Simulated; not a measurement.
# Ti: substituted relatives, part 2 of 3

Aim: put other elements on the sites of Ti (Ti → Sc; Ti → Sn), relax each crystal within the symmetry of the start, and see how size, gap and stability follow.

DFT r2SCAN, scalar-relativistic, plane waves, PAW.

### Step 5. Full relaxation (Sc)

input.yaml

```yaml
crystal:
  lattice:
    - [5.1370644536, 0.0, 0.0]
    - [-2.5685322268, 4.4488283177, 0.0]
    - [0.0, 0.0, 3.2247881235]
  atoms:
    - { symbol: Sc, position: [0.0, 0.0, 0.0] }
    - { symbol: Sc, position: [0.3333333333, 0.6666666667, 0.5] }
    - { symbol: Sc, position: [0.6666666667, 0.3333333333, 0.5] }
basis:
  ecutwfc: 500
kpoints:
  mp_grid: { grid: [12, 12, 14] }
hamiltonian:
  xc: r2scan
scf:
  occupations: { method: gaussian, width: 0.1 }
output:
  forces: true
  stress: true
  eigenvalues: true
relax:
  adjacent_minimum: "off"
  f_tol: 0.01
  max_steps: 60
  cell: { stress_tol: 0.1 }
```

Started as:

```bash
$ dft run input.yaml --threads 1 --pin off --max-ram 2560MiB --backend cpu --events-out ev --progress --plain --runs-dir out
```

The program printed, shortened:

```text
Warning: RAYON_NUM_THREADS=1 ignored (pool sized by the plan → 1); use --threads N
[...]
Pseudopotentials: kind: paw
Pseudopotential: Sc, paw, valence charge 11, recommended cutoff 500 eV (meta_gga), Sc.paw
Functional definition: r2SCAN
[...]
Crystal: 3 atoms, lattice volume = 73.699 Å³
Basis set: ecut = 500 eV, 1835 PW (Γ), exchange–correlation on 160×160×96 points (64 copies of the dense FFT grid, shifted against one another)
[...]
  F+E_penalty+E_count = -6421.59737183 eV   max|allowed force component| = 3.084e-17 eV/Å   (the final SCF, on the basis selected at the relaxed cell)
  cell:  # Å, volume = 74.0490 Å³
    - [5.146282865690476, 0.0, 0.0]
    - [-2.573141432845238, 4.456811696748533, 0.0]
    - [0.0, 0.0, 3.228503236744803]
  atoms:
    - { symbol: Sc, position: [-5.2070647053337425e-37, 0.0, 0.0] }
    - { symbol: Sc, position: [0.3333333333333333, 0.6666666666666666, 0.5] }
    - { symbol: Sc, position: [0.6666666666666666, 0.3333333333333333, 0.5] }
```

Wall time 78 s (1 thread of Oxide Virtual Turin-like (Zen 5), shared host); peak memory 0.73 GiB.

Step by step:

```csv
step,E - E(step 1) (eV/cell),largest force component (eV/Å),pressure (GPa),volume (Å³)
1,0.0000,0.0000,0.20,73.70
2,0.0000,0.0000,-0.06,74.05
3,-0.0002,0.0000,-0.06,74.05
```

Step 1 is the start. Step 3 repeats the geometry before it on a plane-wave basis chosen anew for that cell, so its energy need not be comparable with the rows above.

|  | before | after | change |
| --- | --- | --- | --- |
| a (Å) | 5.137 | 5.146 | +0.2 % |
| b (Å) | 5.137 | 5.146 | +0.2 % |
| c (Å) | 3.225 | 3.229 | +0.1 % |
| volume (Å³/atom) | 24.57 | 24.68 | +0.5 % |
| shortest distance (Å) | 2.966 | 2.971 | +0.2 % |
| space group (0.01 Å) | P6/mmm | P6/mmm | same |

The run keeps the 24 symmetry operations of the start, so it could not have lowered the symmetry.

### Step 6. Ti → Sn: the starting cell

Sn starts from the relaxed positions of Ti, with all lengths scaled by 0.908, a guess from tabulated radii.

### Step 7. Quick check of gap, pressure and forces (Sn)

input.yaml

```yaml
crystal:
  lattice:
    - [4.1482589052, 0.0, 0.0]
    - [-2.0741294526, 3.5924975933, 0.0]
    - [0.0, 0.0, 2.5650093465]
  atoms:
    - { symbol: Sn, position: [0.0, 0.0, 0.0] }
    - { symbol: Sn, position: [0.3333333333, 0.6666666667, 0.5] }
    - { symbol: Sn, position: [0.6666666667, 0.3333333333, 0.5] }
basis:
  ecutwfc: 500
kpoints:
  mp_grid: { grid: [6, 6, 8] }
hamiltonian:
  xc: r2scan
scf:
  occupations: { method: gaussian, width: 0.1 }
output:
  forces: true
  stress: true
  eigenvalues: true
```

Started as:

```bash
$ dft run input.yaml --threads 1 --pin off --max-ram 2560MiB --backend cpu --events-out ev --progress --plain --runs-dir out
```

The program printed, shortened:

```text
[...]
SCF converged after 7 iterations
Free energy (F): -18099.318522 eV
[...]
E sigma→0 (E₀):  -18099.316271 eV
Entropy (-TS):   -0.004501 eV (-1.500 meV/atom)
Fermi energy:    27.667196 eV
[...]
--- Forces (eV/Å), atoms counted from 1 ---
  atom   1  Sn     0.00000000    -0.00000000     0.00000000
  atom   2  Sn     0.00000000     0.00000000     0.00000000
  atom   3  Sn     0.00000000     0.00000000     0.00000000
[...]
--- Stress (GPa, compression-positive) ---
      254.767416       0.000000      -0.000000
        0.000000     254.767416       0.000000
       -0.000000       0.000000     219.520206
  P = ⅓ Tr σ = 243.0183 GPa (2430.183 kbar)
--- Band table (eV; the first three rows and the last of 35) ---
[... band rows left out ...]
[...]
```

It took 4.6 s on 1 thread of Oxide Virtual Turin-like (Zen 5), shared host; peak memory 0.46 GiB.

The probe gives pressure 243.0 GPa, largest force 0.00 eV/Å, gap on this mesh none (metal). Stress or forces are large, so a loose relaxation on a coarse mesh comes first.

### Step 8. Coarse relaxation (Sn)

Edit input.yaml of step 7 so:

```diff
@@ -21 +21,6 @@
   eigenvalues: true
+relax:
+  adjacent_minimum: "off"
+  f_tol: 0.05
+  max_steps: 60
+  cell: { stress_tol: 0.5 }
```

Started as:

```bash
$ dft run input.yaml --threads 1 --pin off --max-ram 2560MiB --backend cpu --events-out ev --progress --plain --runs-dir out
```

The program printed:

```text
Warning: RAYON_NUM_THREADS=1 ignored (pool sized by the plan → 1); use --threads N
Engine: dft, x86_64-unknown-linux-gnu
Pseudopotentials: kind: paw
Pseudopotential: Sn, paw, valence charge 14, recommended cutoff 500 eV (meta_gga), Sn.paw
Functional definition: r2SCAN
  parameter k0 = 0.174
  parameter k1 = 0.065
  parameter a1 = 4.9479
  exchange = r2scan_x(k0 = k0, k1 = k1, a1 = a1)
  correlation = r2scan_c
Crystal: 3 atoms, lattice volume = 38.225 Å³
Basis set: ecut = 500 eV, 951 PW (Γ), exchange–correlation on 128×128×80 points (64 copies of the dense FFT grid, shifted against one another)
Bands: 26, of which v1, the nominal top of the filled ones, is band 21 counted from 1 (20 counted from 0)
Symmetry: 24 space group operations
Space group: P6/mmm (ITA 191), of the structure as read, at distance tolerance 3.4e-5 Å
k-points: 35 of 288
Non-local potential: Sn, projectors of the file, l = 0: 2, l = 1: 2, l = 2: 2, l = 3: 2
PAW form: soft (Blöchl's): semilocal exchange-correlation on the pseudo side does not see the compensation charge
PAW frozen core: Sn, regenerated for the run's functional (the file was generated under x = pbe(κ = 0.804, μ = 0.2195149727645171), c = pbe(β = 0.06672455060314922))
PAW one-centre angular grid: Sn, 590 points (default); XC on 249 of its mesh's 2787 points in the sphere
Initial density: superposition of atomic densities (neutral atoms: chi_scale 0, normalization atom), corrected by the library's trained network
Initial wavefunctions: pseudopotential atomic-orbital guess
Functional: x = r2scan, c = r2scan; τ floored in thin density (d = 2e-4 eV/Å³)
SCF iter   1: F=—  HF=-18099.225643 eV  |F-HF|=—  |Δ(HF+E_count)|=         —  Δρ=1.20e-2  dr2=3.34e-2  dr2_τ=1.09e-1  ethr=1.77e-3  ⟨swp⟩=10.0  Hψ=5711  notcnv=0
preconditioner: auto → none  [insulator: Δε(μ)=0.149 eV  Ē_g=24.595 eV  σ=0.100 eV  W_gap=0.70  n_scr=8 (ndim 8)  ℏωp=38.9 eV  f_vac=0.000  D(μ)=1.00/eV (n_scr^D=6)  ε∞_Penn≈3.5]
SCF iter   2: F=—  HF=-18099.317534 eV  |F-HF|=—  |Δ(HF+E_count)|=   9.19e-2  Δρ=5.76e-3  dr2=6.16e-3  dr2_τ=6.21e-5  ethr=7.95e-5  ⟨swp⟩=2.4  Hψ=1581  notcnv=0  defer=26
SCF iter   3: F=—  HF=-18099.318873 eV  |F-HF|=—  |Δ(HF+E_count)|=   1.34e-3  Δρ=1.29e-3  dr2=1.22e-3  dr2_τ=1.12e-5  ethr=1.47e-5  ⟨swp⟩=2.3  Hψ=1439  notcnv=0  defer=25
SCF iter   4: F=—  HF=-18099.318489 eV  |F-HF|=—  |Δ(HF+E_count)|=   3.84e-4  Δρ=3.43e-4  dr2=2.65e-5  dr2_τ=8.01e-7  ethr=2.90e-6  ⟨swp⟩=2.3  Hψ=1412  notcnv=0  defer=25
SCF iter   5: F=—  HF=-18099.318521 eV  |F-HF|=—  |Δ(HF+E_count)|=   3.23e-5  Δρ=8.23e-5  dr2=1.74e-6  dr2_τ=1.42e-7  ethr=6.31e-8  ⟨swp⟩=2.9  Hψ=1695  notcnv=0  defer=25
SCF iter   6: F=—  HF=-18099.318521 eV  |F-HF|=—  |Δ(HF+E_count)|=   2.08e-7  Δρ=2.35e-5  dr2=1.17e-7  dr2_τ=8.73e-9  ethr=4.15e-9  ⟨swp⟩=2.5  Hψ=1671  notcnv=0  defer=25
SCF iter   7: F=-18099.318522 eV  HF=-18099.318522 eV  |F-HF|=1.87e-8  |Δ(HF+E_count)|=   2.72e-7  Δρ=6.07e-6  dr2=6.86e-9  dr2_τ=1.31e-10  ethr=2.38e-10  ⟨swp⟩=13.4  Hψ=5103  notcnv=0
SCF 1 converged in 7 iterations: F = -18099.318522 eV  dr2 = 6.86e-9
relax step   1: F+E_penalty+E_count = -18099.31852178 eV  Δ(F+E_penalty+E_count) = +0.000e0 eV  max|allowed force component| = 6.168e-18 eV/Å  Δτ_max = 0.0000 Å  P = +243.018 GPa  Ω = 38.225 Å³  (7 SCF iters, dr2 threshold 1.00e-7 eV, accepted)
Crystal: 3 atoms, lattice volume = 43.825 Å³
Basis set: ecut = 500 eV, 1119 PW (Γ), exchange–correlation on 128×128×80 points (64 copies of the dense FFT grid, shifted against one another)
Initial density: handed on by an earlier stage of this run
Initial wavefunctions: those handed on with the density
iter 1 solved again at ethr=5.34e-5 eV; its pass at ethr=3.10e-3 eV (dr2=2.24e-2 eV) is discarded
SCF iter   1: F=—  HF=-18105.219907 eV  |F-HF|=—  |Δ(HF+E_count)|=         —  Δρ=7.34e-3  dr2=2.24e-2  dr2_τ=2.47e-1  ethr=5.34e-5  ⟨swp⟩=1.2  Hψ=6367  notcnv=0
preconditioner: auto → none  [insulator: Δε(μ)=0.143 eV  Ē_g=23.704 eV  σ=0.100 eV  W_gap=0.69  n_scr=8 (ndim 8)  ℏωp=36.4 eV  f_vac=0.000  D(μ)=0.93/eV (n_scr^D=6)  ε∞_Penn≈3.4]
SCF iter   2: F=—  HF=-18105.922142 eV  |F-HF|=—  |Δ(HF+E_count)|=   7.02e-1  Δρ=3.05e-3  dr2=2.01e-3  dr2_τ=6.56e-5  ethr=5.33e-5  ⟨swp⟩=2.0  Hψ=1818  notcnv=0
SCF iter   3: F=—  HF=-18105.923805 eV  |F-HF|=—  |Δ(HF+E_count)|=   1.66e-3  Δρ=1.12e-3  dr2=4.47e-4  dr2_τ=1.05e-5  ethr=4.79e-6  ⟨swp⟩=2.1  Hψ=1639  notcnv=0
SCF iter   4: F=—  HF=-18105.924126 eV  |F-HF|=—  |Δ(HF+E_count)|=   3.21e-4  Δρ=2.69e-4  dr2=2.48e-5  dr2_τ=1.20e-6  ethr=1.07e-6  ⟨swp⟩=2.8  Hψ=1663  notcnv=0
SCF iter   5: F=—  HF=-18105.924151 eV  |F-HF|=—  |Δ(HF+E_count)|=   2.47e-5  Δρ=8.64e-5  dr2=1.63e-6  dr2_τ=8.48e-8  ethr=5.91e-8  ⟨swp⟩=2.0  Hψ=1542  notcnv=0
SCF iter   6: F=-18105.924154 eV  HF=-18105.924154 eV  |F-HF|=6.74e-8  |Δ(HF+E_count)|=   3.20e-6  Δρ=2.11e-5  dr2=1.57e-7  dr2_τ=4.30e-9  ethr=7.14e-10  ⟨swp⟩=9.7  Hψ=5014  notcnv=0
SCF 2 converged in 6 iterations: F = -18105.924154 eV  dr2 = 1.57e-7
relax step   2: F+E_penalty+E_count = -18105.92415411 eV  Δ(F+E_penalty+E_count) = -6.606e0 eV  max|allowed force component| = 4.472e-17 eV/Å  Δτ_max = 0.0000 Å  P = +143.245 GPa  Ω = 43.825 Å³  energy of the carried Pulay correction = -2.341e-3 eV  (6 SCF iters, dr2 threshold 3.00e-7 eV, accepted)
Crystal: 3 atoms, lattice volume = 49.936 Å³
Basis set: ecut = 500 eV, 1289 PW (Γ), exchange–correlation on 128×128×80 points (64 copies of the dense FFT grid, shifted against one another)
iter 1 solved again at ethr=3.85e-5 eV; its pass at ethr=3.10e-3 eV (dr2=1.62e-2 eV) is discarded
SCF iter   1: F=—  HF=-18109.490620 eV  |F-HF|=—  |Δ(HF+E_count)|=         —  Δρ=5.73e-3  dr2=1.63e-2  dr2_τ=1.90e-1  ethr=3.85e-5  ⟨swp⟩=1.1  Hψ=6165  notcnv=0
preconditioner: auto → none  [insulator: Δε(μ)=0.154 eV  Ē_g=22.825 eV  σ=0.100 eV  W_gap=0.52  n_scr=8 (ndim 8)  ℏωp=34.1 eV  f_vac=0.000  D(μ)=1.79/eV (n_scr^D=8)  ε∞_Penn≈3.2]
SCF iter   2: F=—  HF=-18110.139326 eV  |F-HF|=—  |Δ(HF+E_count)|=   6.49e-1  Δρ=2.63e-3  dr2=2.02e-3  dr2_τ=5.50e-5  ethr=3.85e-5  ⟨swp⟩=2.0  Hψ=1817  notcnv=0
SCF iter   3: F=—  HF=-18110.140348 eV  |F-HF|=—  |Δ(HF+E_count)|=   1.02e-3  Δρ=1.19e-3  dr2=3.92e-4  dr2_τ=8.23e-6  ethr=4.81e-6  ⟨swp⟩=3.0  Hψ=1688  notcnv=0
SCF iter   4: F=—  HF=-18110.140796 eV  |F-HF|=—  |Δ(HF+E_count)|=   4.48e-4  Δρ=2.94e-4  dr2=4.10e-5  dr2_τ=1.16e-6  ethr=9.34e-7  ⟨swp⟩=2.2  Hψ=1542  notcnv=0
SCF iter   5: F=—  HF=-18110.140823 eV  |F-HF|=—  |Δ(HF+E_count)|=   2.70e-5  Δρ=6.55e-5  dr2=1.61e-6  dr2_τ=6.14e-8  ethr=9.75e-8  ⟨swp⟩=2.0  Hψ=1532  notcnv=0
SCF iter   6: F=-18110.140825 eV  HF=-18110.140825 eV  |F-HF|=1.28e-7  |Δ(HF+E_count)|=   2.40e-6  Δρ=1.36e-5  dr2=7.13e-8  dr2_τ=2.99e-9  ethr=7.14e-10  ⟨swp⟩=7.9  Hψ=4704  notcnv=0
SCF 3 converged in 6 iterations: F = -18110.140825 eV  dr2 = 7.13e-8
relax step   3: F+E_penalty+E_count = -18110.14082529 eV  Δ(F+E_penalty+E_count) = -4.217e0 eV  max|allowed force component| = 4.626e-17 eV/Å  Δτ_max = 0.0000 Å  P = +82.726 GPa  Ω = 49.936 Å³  energy of the carried Pulay correction = -4.558e-3 eV  (6 SCF iters, dr2 threshold 3.00e-7 eV, accepted)
[... from here on, the SCF cycles and remarks between the steps are left out ...]
relax step   4: F+E_penalty+E_count = -18112.72856176 eV  Δ(F+E_penalty+E_count) = -2.588e0 eV  max|allowed force component| = 4.163e-17 eV/Å  Δτ_max = 0.0000 Å  P = +45.795 GPa  Ω = 56.511 Å³  energy of the carried Pulay correction = -6.629e-3 eV  (6 SCF iters, dr2 threshold 3.00e-7 eV, accepted)
relax step   5: F+E_penalty+E_count = -18114.22813893 eV  Δ(F+E_penalty+E_count) = -1.500e0 eV  max|allowed force component| = 1.850e-17 eV/Å  Δτ_max = 0.0000 Å  P = +22.968 GPa  Ω = 63.694 Å³  energy of the carried Pulay correction = -8.596e-3 eV  (6 SCF iters, dr2 threshold 3.00e-7 eV, accepted)
relax step   6: F+E_penalty+E_count = -18114.98509603 eV  Δ(F+E_penalty+E_count) = -7.570e-1 eV  max|allowed force component| = 1.388e-17 eV/Å  Δτ_max = 0.0000 Å  P = +8.414 GPa  Ω = 71.741 Å³  energy of the carried Pulay correction = -1.051e-2 eV  (6 SCF iters, dr2 threshold 3.00e-7 eV, accepted)
relax step   7: F+E_penalty+E_count = -18115.16485699 eV  Δ(F+E_penalty+E_count) = -1.798e-1 eV  max|allowed force component| = 1.388e-17 eV/Å  Δτ_max = 0.0000 Å  P = -0.551 GPa  Ω = 79.487 Å³  energy of the carried Pulay correction = -1.211e-2 eV  (6 SCF iters, dr2 threshold 3.00e-7 eV, accepted)
relax step   8: F+E_penalty+E_count = -18115.16656202 eV  Δ(F+E_penalty+E_count) = -1.705e-3 eV  max|allowed force component| = 1.850e-17 eV/Å  Δτ_max = 0.0000 Å  P = -0.004 GPa  Ω = 78.961 Å³  energy of the carried Pulay correction = -1.201e-2 eV  (4 SCF iters, dr2 threshold 3.00e-7 eV, accepted)
relax step   9: F+E_penalty+E_count = -18115.24681022 eV  Δ(F+E_penalty+E_count) = -8.025e-2 eV  max|allowed force component| = 1.850e-17 eV/Å  Δτ_max = 0.0000 Å  P = +1.645 GPa  Ω = 78.961 Å³  stress off target by 1.98e0 GPa  SCF on the basis re-selected at this cell (its energy is not comparable with the rows above)  (6 SCF iters)
relax step  10: F+E_penalty+E_count = -18115.25905583 eV  Δ(F+E_penalty+E_count) = -1.225e-2 eV  max|allowed force component| = 3.084e-17 eV/Å  Δτ_max = 0.0000 Å  P = +0.279 GPa  Ω = 80.854 Å³  energy of the carried Pulay correction = -7.057e-5 eV  (4 SCF iters, dr2 threshold 3.00e-7 eV, accepted)
iter 1 solved again at ethr=4.29e-7 eV; its pass at ethr=3.10e-3 eV (dr2=1.80e-4 eV) is discarded
SCF iter   1: F=—  HF=-18115.259128 eV  |F-HF|=—  |Δ(HF+E_count)|=         —  Δρ=1.91e-5  dr2=2.55e-7  dr2_τ=2.92e-8  ethr=4.29e-7  ⟨swp⟩=3.0  Hψ=6242  notcnv=0
eigensolver tolerance schedule: the retry pair's looser diagonalisation over-reported the residual by 706.57 of it (diagonalisation noise at 0.11 of the residual, at the tolerance the schedule requests for it); recorded, not acted on — ethr = c·dr2/N_el stays at c = 1.0e-1
preconditioner: auto → Resta (q_TF=auto, 2.446 Å⁻¹)  ε∞=2.7  [insulator: Δε(μ)=0.139 eV  Ē_g=20.344 eV  σ=0.100 eV  W_gap=0.64  n_scr=26 (ndim 8)  ℏωp=26.8 eV  f_vac=0.000  D(μ)=1.00/eV (n_scr^D=6)  ε∞_Penn≈2.7]
SCF iter   2: F=—  HF=-18115.259128 eV  |F-HF|=—  |Δ(HF+E_count)|=   1.15e-7  Δρ=1.02e-5  dr2=6.35e-8  dr2_τ=1.22e-9  ethr=6.06e-10  ⟨swp⟩=2.6  Hψ=1696  notcnv=0
SCF iter   3: F=—  HF=-18115.259128 eV  |F-HF|=—  |Δ(HF+E_count)|=   1.02e-7  Δρ=4.04e-6  dr2=1.12e-8  dr2_τ=1.85e-10  ethr=1.51e-10  ⟨swp⟩=2.0  Hψ=1128  notcnv=0
SCF iter   4: F=-18115.259128 eV  HF=-18115.259128 eV  |F-HF|=1.60e-10  |Δ(HF+E_count)|=   2.21e-8  Δρ=5.72e-7  dr2=2.22e-10  dr2_τ=1.44e-11  ethr=7.14e-12  ⟨swp⟩=6.6  Hψ=3723  notcnv=0
SCF 11 converged in 4 iterations: F = -18115.259128 eV  dr2 = 2.22e-10
relax step  11: F+E_penalty+E_count = -18115.25912784 eV  Δ(F+E_penalty+E_count) = -7.201e-5 eV  max|allowed force component| = 3.739e-17 eV/Å  Δτ_max = 0.0000 Å  P = +0.279 GPa  Ω = 80.854 Å³  stress off target by 3.83e-1 GPa  SCF on the basis re-selected at this cell (its energy is not comparable with the rows above)  (4 SCF iters)
basis re-selected at this cell: Δ(F+E_penalty+E_count) = -7.201e-5 eV, ΔP = +0.000 GPa vs the last step (what re-selecting the basis moved, of the pressure what is left beyond the Pulay correction that the steps carried, after the strain that the cell walked since its last selection, with what the two solves' SCF thresholds leave and, on support functions, any second-order correction that the steps lacked; it is no measure of the basis error at this ecutwfc). This SCF's stress stands 3.83e-1 GPa from its target on what of the cell is left free (relax.cell.stress_tol is 5.00e-1 GPa) and its largest allowed force component is 3.74e-17 eV/Å (relax.f_tol is 5.00e-2 eV/Å): within both
SCF converged after 4 iterations
Free energy (F): -18115.259128 eV
Harris-Foulkes:  -18115.259128 eV  (|F-HF|=1.60e-10)
Internal energy: -18115.254151 eV  (E = F + TS)
E sigma→0 (E₀):  -18115.256640 eV
Entropy (-TS):   -0.004977 eV (-1.659 meV/atom)
Fermi energy:    10.906946 eV
--- Per-component energies (eV) ---
  E_band       = -266.180314
  E_kinetic    = 557.548455
  E_local      = -2465.193754  (includes V_loc(G=0)·N_el)
  E_nonlocal   = -99.300611
  E_hartree    = 1560.090653
  E_xc         = -1124.980683
  E_vxc        = -314.858291  (∫ρ·V_xc dr)
  E_paw        = -12473.574849  (= ΣΔE_a)
  E_vpaw       = -1084.809799  (= ΣTr[D̂ρ^β])
  E_aug_tail   = -0.000001  (compensation charges beyond the density's cutoff)
  E_vtau       = 20.252543  (kinetic-family band-sum trace: ∫τ·v_τ [+ j·A + Jᵃ·Aᵃ] dr)
  E_ewald      = -4072.049321
  E_core_change = 2.205960  (= ΣΔE_core)
  E_smearing   = -0.004977  (= −TS)
  E_closure    = -0.000000  (closes the sum)
  Σ components = -18115.259128   (vs F -18115.259128, Δ=0.00e0)
--- Forces (eV/Å), atoms counted from 1 ---
  atom   1  Sn    -0.00000000    -0.00000000     0.00000000
  atom   2  Sn     0.00000000     0.00000000    -0.00000000
  atom   3  Sn    -0.00000000    -0.00000000     0.00000000
  max |Σ_I F_I| component: 2.31e-18 eV/Å
--- Stress (GPa, compression-positive) ---
        0.383481       0.000000       0.000000
        0.000000       0.383481       0.000000
        0.000000       0.000000       0.071079
  P = ⅓ Tr σ = 0.2793 GPa (2.793 kbar)
--- Band table (eV; the first three rows and the last of 35) ---
  k-point 0: bands = ["-11.5686", "-11.4562", "-11.4562", "-11.4481", "-11.3929", "-11.3929", "-11.3359", "-11.3090", "-11.3090", "-11.2385", "-11.2385", "-11.2200", "-11.2200", "-11.1681", "-11.1681", "-0.8226", "4.9897", "5.2813", "8.1011", "8.1011", "8.1985", "8.1985", "14.6880", "18.4531", "19.2320", "19.2320"]
  k-point 1: bands = ["-11.5313", "-11.4587", "-11.4587", "-11.4139", "-11.4100", "-11.4100", "-11.3085", "-11.3085", "-11.2976", "-11.2476", "-11.2476", "-11.2153", "-11.2153", "-11.1789", "-11.1789", "-0.5698", "5.1820", "5.5188", "8.3302", "8.3302", "8.4670", "8.4670", "12.3902", "17.8705", "17.9803", "18.8337"]
  k-point 2: bands = ["-11.4671", "-11.4671", "-11.4483", "-11.4483", "-11.4406", "-11.3316", "-11.3069", "-11.3069", "-11.2674", "-11.2674", "-11.2191", "-11.2191", "-11.2046", "-11.1925", "-11.1925", "0.1892", "5.6508", "6.2399", "8.9745", "8.9745", "9.2582", "9.2582", "9.4654", "14.7209", "14.8098", "16.9451"]
  k-point 34: bands = ["-11.4826", "-11.4826", "-11.4495", "-11.4495", "-11.3808", "-11.3799", "-11.2898", "-11.2898", "-11.2891", "-11.2891", "-11.2777", "-11.2435", "-11.1247", "-11.0999", "-11.0999", "4.7923", "4.7923", "5.2366", "6.4240", "7.2933", "7.2933", "12.2860", "13.6706", "13.6706", "13.6784", "13.6784"]
--- Relaxed structure (9 steps of the walk, 9 accepted, 2 SCFs on fresh bases) ---
  F+E_penalty+E_count = -18115.25912784 eV   max|allowed force component| = 3.739e-17 eV/Å   (the final SCF, on the basis selected at the relaxed cell)
  cell:  # Å, volume = 80.8539 Å³
    - [5.406313151722377, 2.444146975034604e-33, -1.1043130369007425e-33]
    - [-2.7031565758611884, 4.682004530205492, 2.301198702270613e-36]
    - [-6.828342506761823e-34, -3.925915043037558e-34, 3.1942444057858492]
  atoms:
    - { symbol: Sn, position: [-6.886191276032748e-36, 7.738980812475291e-35, -3.6032903126276202e-84] }
    - { symbol: Sn, position: [0.33333333333333337, 0.6666666666666667, 0.5] }
    - { symbol: Sn, position: [0.6666666666666667, 0.33333333333333337, 0.5] }
```

It took 50 s on 1 thread of Oxide Virtual Turin-like (Zen 5), shared host; peak memory 0.61 GiB.

Relaxation path:

```
step  E - E(step 1) (eV/cell)  largest force component (eV/Å)  pressure (GPa)  volume (Å³)
   1                   0.0000                          0.0000          243.02        38.23
   2                  -6.6056                          0.0000          143.25        43.83
   3                 -10.8223                          0.0000           82.73        49.94
   4                 -13.4100                          0.0000           45.80        56.51
   5                 -14.9096                          0.0000           22.97        63.69
   6                 -15.6666                          0.0000            8.41        71.74
   7                 -15.8463                          0.0000           -0.55        79.49
   8                 -15.8480                          0.0000            0.00        78.96
   9                 -15.9283                          0.0000            1.64        78.96
  10                 -15.9405                          0.0000            0.28        80.85
  11                 -15.9406                          0.0000            0.28        80.85
```

Step 1 is the start. Steps 9, 11 each repeat the geometry before them on a plane-wave basis chosen anew, so the energy can jump there without any move.

|  | before | after | change |
| --- | --- | --- | --- |
| a (Å) | 4.148 | 5.406 | +30.3 % |
| b (Å) | 4.148 | 5.406 | +30.3 % |
| c (Å) | 2.565 | 3.194 | +24.5 % |
| volume (Å³/atom) | 12.74 | 26.95 | +111.5 % |
| shortest distance (Å) | 2.395 | 3.121 | +30.3 % |
| space group (0.01 Å) | P6/mmm | P6/mmm | same |

The run keeps the 24 symmetry operations of the start, so it could not have lowered the symmetry.

[end of part 2 of 3]
